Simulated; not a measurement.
# Mg: single point and relaxing cell and atoms

Aim: for Mg, 3 runs in a chain (single point and relaxing cell and atoms).

Computed with an electronic-structure code (DFT HSE06+D3(BJ), scalar-relativistic, plane waves, PAW, and further levels as typed in the inputs, unless a step's input says otherwise).

**Measured values to compare with.**

Magnesium, hexagonal close-packed (P6₃/mmc)

Q: What is the spacing of the hexagonal planes?
A: STEM fringes in the Mg layers of a Mg/Co multilayer give c/2 = 0.26 ± 0.01 nm, matching bulk Mg [3]. This agrees with the hexagonal close-packed structure but is too coarse to test a computed c.

Q: How stiff is it?
A: Nanoindentation of a diamond-polished polycrystal gives a Young modulus of 38 ± 2 GPa [2], below the usual 45 GPa or so.

Q: How well does it conduct?
A: At room temperature, a film on glass has a resistivity of 5.69 ± 0.06 μΩ cm, above the usual 4.4 μΩ cm or so, probably because of surface oxide or impurities [1]. Phonons and defects supply all of this, so a static, perfect crystal would show none.

Q: What do core-level spectra show?
A: XPS of an argon-sputtered film puts Mg 2p at 48.7 eV [6], a doubtful value about 1 eV below the usual one. In ball-milled Mg(B₃H₈)₂–MgH₂, a small, broad X-ray absorption peak near 1300 eV is assigned to metallic Mg at the surface [5].

Q: How does its deposition compare with sodium's?
A: In tetrahydrofuran, cyclic voltammetry places Mg deposition 0.57 V above that of Na [4], which is not a difference of standard potentials.

Sources

[1] "The highly tunable Mg-Ni-H switchable mirror system" (2005, arXiv:cond-mat/0503147)
[2] "Enhancing Magnesium Bioactivity for Biomedical Applications: Effects of Laser Texturing and Sandblasting on Surface Properties" (2024, doi:10.3390/ma17204978)
[3] "Investigation of the thermal stability of Mg/Co periodic multilayers for EUV applications" (2011, arXiv:1112.1292)
[4] "Magnesium-Sodium Hybrid Battery With High Voltage, Capacity and Cyclability" (2018, doi:10.3389/fchem.2018.00611)
[5] "Thermal Conversion of Unsolvated Mg(B3H8)2 to BH4– in the Presence of MgH2" (2021, doi:10.1021/acsaem.1c00159)
[6] "Destabilized Passivation Layer on Magnesium-Based Intermetallics as Potential Anode Active Materials for Magnesium Ion Batteries" (2019, doi:10.3389/fchem.2019.00007)

The values used for the comparison:

From “Thermoelastic equation of state and melting of Mg metal at high pressure and high temperature”, 2019, arxiv:1909.00645, for a powder of Mg at 300 K: lattice constant a 3.209 ± 0.002 Å; lattice constant c 5.211 ± 0.003 Å.

The runs below are set against these values where they give the same quantity.

## 1. The system as given

The structure is hexagonal, space group P6_3/mmc (No. 194). Conventional cell: a = 3.195 Å, b = 3.195 Å, c = 5.190 Å, α = 90.00°, β = 90.00°, γ = 120.00°. Around Mg (site symmetry -6m2) lie 12 Mg at 3.18 to 3.19 Å.

Coordinates:

```xyz
2
Lattice="3.1947 0.0000 0.0000 -1.5974 2.7667 0.0000 0.0000 0.0000 5.1901" Properties=species:S:1:pos:R:3 pbc="T T T"
Mg    0.0000    1.8445    1.2975
Mg    1.5974    0.9222    3.8925
```

## 2. Single point: Mg, no spin

input.yaml reads:

```yaml
crystal:
  lattice:
    - [3.194734, 0.0, 0.0]
    - [-1.597367, 2.766721, 0.0]
    - [0.0, 0.0, 5.190056]
  atoms:
    - { symbol: Mg, position: [0.333333, 0.666667, 0.25] }
    - { symbol: Mg, position: [0.666667, 0.333333, 0.75] }
scf:
  occupations: { method: gaussian, width: 0.1 }
output:
  forces: true
  stress: true
  eigenvalues: true
hamiltonian:
  xc: hse06
  dispersion: d3bj
kpoints:
  mp_grid: { grid: [12, 12, 8] }
```

Run with:

```
$ dft run input.yaml --threads 4 --pin off --max-ram 10240MiB --backend cpu --events-out ev --progress --plain --runs-dir out
```

Standard output, cut to the lines that bear on the results:

```text
Warning: the atoms were moved onto the symmetric positions of the space group found under crystal.symmetry.tolerance 1.0e-5 (fractional; no operation is sought that the atoms, as they stand in a round, miss by more than twice it, and no atom is moved by as much as it), and the run uses [...]
Warning: output.stress: scf.convergence.dr2_threshold = 1e-7 eV (the SCF's general default) is looser than the 2e-10 eV advised for a printed stress (1e-10 eV for each atom of the cell: 2). What an SCF threshold leaves in a stress goes as its square root, and in the free energy as the [...]
Warning: output.stress: scf.exx.energy_threshold = 1e-6 eV is looser than the 2e-8 eV advised for a stress under a hybrid functional (1e-8 eV for each atom of the cell: 2). Every SCF of the exchange loop can meet its threshold on dr2 while the loop round them stops early: no threshold on [...]
Warning: RAYON_NUM_THREADS=4 ignored (pool sized by the plan → 4); use --threads N
[...]
Pseudopotentials: kind: paw
Pseudopotential: Mg, paw, valence charge 10, recommended cutoff 420 eV (normal), Mg.paw
Functional definition: HSE06
[...]
hybrid outer 2: dexx = +1.102e-7 eV, tail = 1.22e-8 eV, Δε = 2.51e-3 eV (about 1.06e-4 eV left of the loop's levels)
hybrid SCF converged: 2 outer / 9 inner (+6 warm-up), last move |dexx| = 1.10e-7 eV, tail = 1.22e-8 eV
Stability not checked: this state was not tested for a lower state beside it, because the functional holds exact exchange (a hybrid, or Hartree-Fock), whose exchange loop this test does not read (fock_operator; see scf.lower_state_search)
Free energy (F): -3848.851148 eV
Frozen-core exchange: fock
[...]
E sigma→0 (E₀):  -3848.849292 eV
Entropy (-TS):   -0.003713 eV (-1.856 meV/atom)
Fermi energy:    5.585668 eV
[...]
--- Forces (eV/Å), atoms counted from 1 ---
  atom   1  Mg    -0.00000000     0.00000000     0.00000000
  atom   2  Mg     0.00000000    -0.00000000     0.00000000
[...]
--- Stress (GPa, compression-positive) ---
       -2.293654       0.000000       0.000000
        0.000000      -2.293654       0.000000
        0.000000       0.000000      -3.532906
  P = ⅓ Tr σ = -2.7067 GPa (-27.067 kbar)
--- Band table (eV; the first three rows and the last of 95) ---
  k-point 0: bands = ["-75.8627", "-75.8595", "-40.7617", "-40.7323", "-40.7323", "-40.7294", "-40.7278", "-40.7278", "-2.3739", "3.7047", "4.3143", "17.3895", "17.3895", "17.5683"]
[...]
```

Run time: 43 s. Hardware: 4 threads of Intel Xeon Platinum 8259CL at 2.50GHz (Skylake/Cascade Lake), shared host; peak memory 3 GiB.

(Part 1 of 3 ends here.)
